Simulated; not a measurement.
**GaS+ (singlet): one geometry, many settings**

Aim: run GaS+ (singlet) at one geometry under a spread of methods and options, and see what each costs and gives.

The runs use an electronic-structure code, Gaussian basis; the settings change from run to run.

26 further runs of the same task are left out: 9 for a known fault of the program, 5 that didn't finish, 12 set aside as unsound or not needed.

## (1) The system

The geometry is a PBE0/def2-TZVP stationary point (not a proven minimum) of the parent state, kept for this charge and spin. No spin-orbit coupling is included. The filled d shell of Ga may be among the frozen orbitals whatever the setting's name suggests; the logs give the count.

2 atoms, charge 1, spin multiplicity 1.

Atoms are counted from 1 here; the program's logs count them from 0.

Bond lengths: S1–Ga2 2.071 Å.

As a file:

```
S     0.0000    0.0000    0.0000
Ga    0.0000    0.0000    2.0705
```

## (2) NEVPT4(SD)(6,3)/cc-pVDZ

File in.yaml:

```yaml
crystal:
  periodic: [false, false, false]
  atoms:
    - {symbol: S, position_ang: [0.000000, 0.000000, 0.000000]}
    - {symbol: Ga, position_ang: [0.000000, 0.000000, 2.070500]}
basis:
  gaussian: {orbitals: cc-pVDZ}
total_charge: 1
correlation: {method: fic_nevpt4_sd, electrons: outside_noble_gas, active_space: {window: {electrons: 6, orbitals: 3}}}
```

The run is started by

```bash
dft run in.yaml --threads 1 --pin off --events-out ev --progress --plain --max-ram 2393MiB
```

Log:

```text
Functional definition: HF
  name "HF"
  cite "Fock, Z. Phys. 61, 126 (1930) doi:10.1007/BF01340294"
  parent pbe
  exchange = exact_x
  correlation = 0
516 factors; integrals over basis functions are off by at most 5.8e-4 eV
mean field evaluation 1: about -63135.9112 eV, gradient 3.5e1 eV
mean field evaluation 2: about -63136.0120 eV, gradient 3.5e1 eV
mean field evaluation 4: about -63141.3568 eV, gradient 2.3e0 eV
mean field evaluation 8: about -63141.4309 eV, gradient 4.6e-1 eV
mean field evaluation 16: about -63141.4364 eV, gradient 5.5e-6 eV
mean field evaluation 32: about -63141.4051 eV, gradient 4.5e-1 eV
mean field evaluation 64: about -63139.3606 eV, gradient 3.1e-4 eV
mean field -63141.43638663 eV, -2320.4049884059 hartree, gradient 5.5e-6 eV, S^2 0.000000; 9 other end points of the search recorded, 0 dependent functions left out; unrestricted orbitals would lower it
reference -63141.43638663 eV, -2320.4049884059 hartree; 23, 23 occupied and 22, 22 virtual orbitals, 516 factors
state -63141.43638663 eV, -2320.4049884059 hartree
state -63141.43638663 eV, -2320.4049884059 hartree; corrected -63146.54004819 eV, -2320.5925445088 hartree
WARN: 3 active orbitals are nearly empty or full. The corrections depend on them more than the energy does, and are more stable in an active space without them
Total energy: -63146.54004819 eV, -2320.5925445088 hartree
```

It took 6 s on 1 thread of Arm Neoverse N1, shared host.

From the report: 1 determinant; active occupations 2.00, 2.00, 2.00. The report marks this result as in doubt.

## (3) CISD/cc-pVTZ

File in.yaml:

```yaml
crystal:
  periodic: [false, false, false]
  atoms:
    - {symbol: S, position_ang: [0.000000, 0.000000, 0.000000]}
    - {symbol: Ga, position_ang: [0.000000, 0.000000, 2.070500]}
basis:
  gaussian: {orbitals: cc-pVTZ, fitting: {mean_field: def2-universal-jkfit}}
total_charge: 1
correlation: {active_space: {ras: {orbitals: [4, 0, 54], electrons: 8, max_holes: 2, max_particles: 2}, fixed_orbitals: true}}
output: {forces: true}
```

Same command.

Log, cut to the lines that bear on the results:

```text
Functional definition: HF
  name "HF"
  cite "Fock, Z. Phys. 61, 126 (1930) doi:10.1007/BF01340294"
  parent pbe
[...]
394 factors; integrals over basis functions are off by at most 2.8e-1 eV
[...]
mean field -63143.78885501 eV, -2320.4914400242 hartree, gradient 1.4e-6 eV, S^2 0.000000; 7 other end points of the search recorded, 0 dependent functions left out
reference -63143.78885501 eV, -2320.4914400242 hartree; 23, 23 occupied and 54, 54 virtual orbitals, 394 factors
state -63149.63719590 eV, -2320.7063625877 hartree
[...]
Total energy: -63149.63719590 eV, -2320.7063625877 hartree
Atom 0 at     0.000000     0.000000     0.000000 Å, force     0.000000    -0.000000    -0.133746 eV/Å
Atom 1 at     0.000000     0.000000     2.070500 Å, force    -0.000000     0.000000     0.133746 eV/Å
Dipole moment:     0.000000     0.000000     0.902727 e Å
```

It took 11 s on 1 thread of Arm Neoverse N1, shared host; peak memory 0.37 GiB.

From the report: 16,635 determinants.

## (4) BCCD on RHF/6-31G*

File in.yaml:

```yaml
crystal:
  periodic: [false, false, false]
  atoms:
    - {symbol: S, position_ang: [0.000000, 0.000000, 0.000000]}
    - {symbol: Ga, position_ang: [0.000000, 0.000000, 2.070500]}
basis:
  gaussian: {orbitals: "6-31G*"}
total_charge: 1
magnetization: {spin_polarized: false}
correlation: {method: bccd, electrons: valence}
accuracy: high
```

Launched as before.

Log, cut to the lines that bear on the results:

```text
Functional definition: HF
  name "HF"
  cite "Fock, Z. Phys. 61, 126 (1930) doi:10.1007/BF01340294"
  parent pbe
[...]
870 factors; integrals over basis functions are off by at most 3.9e-9 eV
[...]
mean field -63134.13075018 eV, -2320.1365112183 hartree, gradient 2.8e-8 eV, S^2 0.000000; 9 other end points of the search recorded, 0 dependent functions left out; unrestricted orbitals would lower it
[...]
determinant -63134.13075018 eV, -2320.1365112183 hartree, with singles and doubles -63143.72716246 eV, -2320.4891728647 hartree
determinant -63132.07678217 eV, -2320.0610292862 hartree, with singles and doubles -63141.33515976 eV, -2320.4012683869 hartree
unrestricted determinant -63135.67193857 eV, -2320.1931488471 hartree, S^2 1.0269
14 core orbitals not correlated: weight in the atoms' cores, before any rotation towards them, 1.000 or more for the frozen orbitals, at most 0.000 for the correlated occupied ones
reference -63134.13075018 eV, -2320.1365112183 hartree; 9, 9 occupied and 31, 31 virtual orbitals, 870 factors
second order -9.55463411 eV of doubles, -0.00000000 eV of singles
cycle   1  -9.50137608 eV  change    9.5e-2 eV  update   3.1e-2
[...]
cycle  21  -9.50966473 eV  change   9.8e-10 eV  update   1.4e-9
WARN: the results are in doubt because among natural orbitals full CI differs from the method by -0.161 eV
Total energy: -63143.64041491 eV, -2320.4859849513 hartree
In doubt: among natural orbitals full CI differs from the method by -0.161 eV
```

Wall time 17 s (1 thread of Arm Neoverse N1, shared host).

From the report: correlation -9.5097 eV; largest double amplitude 0.15. Mind the lines of doubt at the end of the log.

## (5) MP2 on UHF/6-31G

File in.yaml:

```yaml
crystal:
  periodic: [false, false, false]
  atoms:
    - {symbol: S, position_ang: [0.000000, 0.000000, 0.000000]}
    - {symbol: Ga, position_ang: [0.000000, 0.000000, 2.070500]}
basis:
  gaussian: {orbitals: 6-31G}
total_charge: 1
magnetization: {spin_polarized: true, initial_magnetization: 0}
correlation: {method: mp2, electrons: all}
accuracy: high
```

Launched as before.

Log, cut to the lines that bear on the results:

```text
Functional definition: HF
  name "HF"
  cite "Fock, Z. Phys. 61, 126 (1930) doi:10.1007/BF01340294"
  parent pbe
[...]
678 factors; integrals over basis functions are off by at most 4.0e-9 eV
[...]
mean field -63133.55822868 eV, -2320.1154714412 hartree, gradient 2.3e-8 eV, S^2 1.019186; 21 other end points of the search recorded, 0 dependent functions left out
reference -63133.55822868 eV, -2320.1154714412 hartree; 23, 23 occupied and 19, 19 virtual orbitals, 678 factors
second order -7.35514840 eV of doubles, -0.00000000 eV of singles
Total energy: -63140.91337708 eV, -2320.3857681593 hartree
```

It took 10 s on 1 thread of Arm Neoverse N1, shared host.

From the report: ⟨S²⟩ of the determinant 1.019 (pure singlet: 0.00). The determinant is far from a pure spin state, so its energy mixes those of several spin states (harmless only where they are near-degenerate, as at dissociation).

## (6) CCSD on RHF/def2-SVP

File in.yaml:

```yaml
crystal:
  periodic: [false, false, false]
  atoms:
    - {symbol: S, position_ang: [0.000000, 0.000000, 0.000000]}
    - {symbol: Ga, position_ang: [0.000000, 0.000000, 2.070500]}
basis:
  gaussian: {orbitals: def2-SVP}
total_charge: 1
magnetization: {spin_polarized: false}
correlation: {method: ccsd, electrons: outside_noble_gas}
output: {forces: true}
```

Launched as before.

Log, cut to the lines that bear on the results:

```text
Functional definition: HF
  name "HF"
  cite "Fock, Z. Phys. 61, 126 (1930) doi:10.1007/BF01340294"
  parent pbe
[...]
477 factors; integrals over basis functions are off by at most 8.1e-4 eV
[...]
mean field -63132.04279388 eV, -2320.0597802394 hartree, gradient 4.0e-6 eV, S^2 0.000000; 10 other end points of the search recorded, 0 dependent functions left out; unrestricted orbitals would lower it
[...]
determinant -63132.04279388 eV, -2320.0597802394 hartree, with singles and doubles -63137.21535820 eV, -2320.2498684723 hartree
determinant -63129.92639233 eV, -2319.9820039171 hartree, with singles and doubles -63134.66030126 eV, -2320.1559718614 hartree
unrestricted determinant -63133.59592784 eV, -2320.1168568600 hartree, S^2 1.0256
19 core orbitals not correlated: weight in the atoms' cores, before any rotation towards them, 0.995 or more for the frozen orbitals, at most 0.005 for the correlated occupied ones
reference -63132.04279388 eV, -2320.0597802394 hartree; 4, 4 occupied and 27, 27 virtual orbitals, 477 factors
second order -4.58564769 eV of doubles, -0.00000000 eV of singles
cycle   1  -5.15528864 eV  change   -4.5e-2 eV  update   1.7e-2
[...]
cycle  12  -5.16299766 eV  change    4.0e-7 eV  update   2.4e-7
WARN: the results are in doubt because among natural orbitals full CI differs from the method by -0.111 eV
[...]
Total energy: -63137.20579154 eV, -2320.2495169038 hartree
Atom 0 at     0.000000     0.000000     0.000000 Å, force    -0.000000    -0.000000    -0.229724 eV/Å
Atom 1 at     0.000000     0.000000     2.070500 Å, force     0.000000     0.000000     0.229724 eV/Å
Dipole moment:     0.000000     0.000000     0.802328 e Å
In doubt: among natural orbitals full CI differs from the method by -0.111 eV
```

Wall time 11 s (1 thread of Arm Neoverse N1, shared host).

From the report: correlation -5.1630 eV; T1 0.039; largest double amplitude 0.17. The program marks this result as in doubt; its last lines say why.

## (7) CCSD on UHF/cc-pVTZ

in.yaml, as its differences from that of step 6:

```diff
@@ -6,5 +6,5 @@
 basis:
-  gaussian: {orbitals: def2-SVP}
+  gaussian: {orbitals: cc-pVTZ}
 total_charge: 1
-magnetization: {spin_polarized: false}
+magnetization: {spin_polarized: true, initial_magnetization: 0}
 correlation: {method: ccsd, electrons: outside_noble_gas}
```

Launched as before.

Log, cut to the lines that bear on the results:

```text
Functional definition: HF
  name "HF"
  cite "Fock, Z. Phys. 61, 126 (1930) doi:10.1007/BF01340294"
  parent pbe
[...]
487 factors; integrals over basis functions are off by at most 1.0e-3 eV
[...]
mean field -63145.36119794 eV, -2320.5492225612 hartree, gradient 2.0e-6 eV, S^2 1.032831; 19 other end points of the search recorded, 0 dependent functions left out
determinant -63145.36119794 eV, -2320.5492225612 hartree, with singles and doubles -63150.46403065 eV, -2320.7367482044 hartree
determinant -63143.98012926 eV, -2320.4984692232 hartree, with singles and doubles -63150.07804877 eV, -2320.7225636318 hartree
determinant -63143.79120153 eV, -2320.4915262573 hartree, with singles and doubles -63150.18573594 eV, -2320.7265210626 hartree
determinant -63143.49089680 eV, -2320.4804902622 hartree, with singles and doubles -63148.59900302 eV, -2320.6682097033 hartree
[...]
determinant -63143.79120153 eV, -2320.4915262573 hartree, with singles and doubles -63150.14018749 eV, -2320.7248471877 hartree
19 core orbitals not correlated: weight in the atoms' cores, before any rotation towards them, 0.990 or more for the frozen orbitals, at most 0.009 for the correlated occupied ones
reference -63145.36119794 eV, -2320.5492225612 hartree; 4, 4 occupied and 54, 54 virtual orbitals, 487 factors
second order -4.37157664 eV of doubles, -0.00000000 eV of singles
cycle   1  -5.07913814 eV  change    3.0e-7 eV  update   1.6e-6
[...]
cycle   3  -5.07913806 eV  change   -2.2e-8 eV  update   4.5e-7
WARN: the results are in doubt because among natural orbitals full CI differs from the method by +0.171 eV
[...]
Total energy: -63150.44033600 eV, -2320.7358774421 hartree
Atom 0 at     0.000000     0.000000     0.000000 Å, force     0.000000    -0.000000    -2.733527 eV/Å
Atom 1 at     0.000000     0.000000     2.070500 Å, force     0.000000     0.000000     2.733527 eV/Å
Dipole moment:     0.000000    -0.000000     0.389748 e Å
In doubt: among natural orbitals full CI differs from the method by +0.171 eV
```

It took 67 s on 1 thread of Arm Neoverse N1, shared host.

From the report: ⟨S²⟩ of the determinant 1.033 (pure singlet: 0.00); correlation -5.0791 eV; T1 0.019; largest double amplitude 0.06. The determinant is far from a pure spin state, so its energy mixes those of several spin states (harmless only where they are near-degenerate, as at dissociation). The program marks this result as in doubt; its last lines say why.

## (8) The runs in one table

 † marks a result that the program doubts.

```tsv
level	correlated	functions	energy (eV)	time
NEVPT4(SD)(6,3)/cc-pVDZ †	outside noble gas	45	-63146.5400	6 s
CISD/cc-pVTZ	outside noble gas	77	-63149.6372	11 s
BCCD on RHF/6-31G* †	valence	54	-63143.6404	17 s
MP2 on UHF/6-31G	all	42	-63140.9134	10 s
CCSD on RHF/def2-SVP †	outside noble gas	50	-63137.2058	11 s
CCSD on UHF/cc-pVTZ †	outside noble gas	77	-63150.4403	67 s
```

## (9) Summary of results

| quantity | value |
| --- | --- |
| runs | 6 |
| quickest | NEVPT4(SD)(6,3)/cc-pVDZ †, 6 s |
| slowest | CCSD on UHF/cc-pVTZ †, 67 s |

**Reading.** Total energies in different bases, with other cores or another treatment of relativity can't be set against each other. CCSD on UHF/cc-pVTZ † took 11 times as long as NEVPT4(SD)(6,3)/cc-pVDZ †; the jobs differ in more than the method.
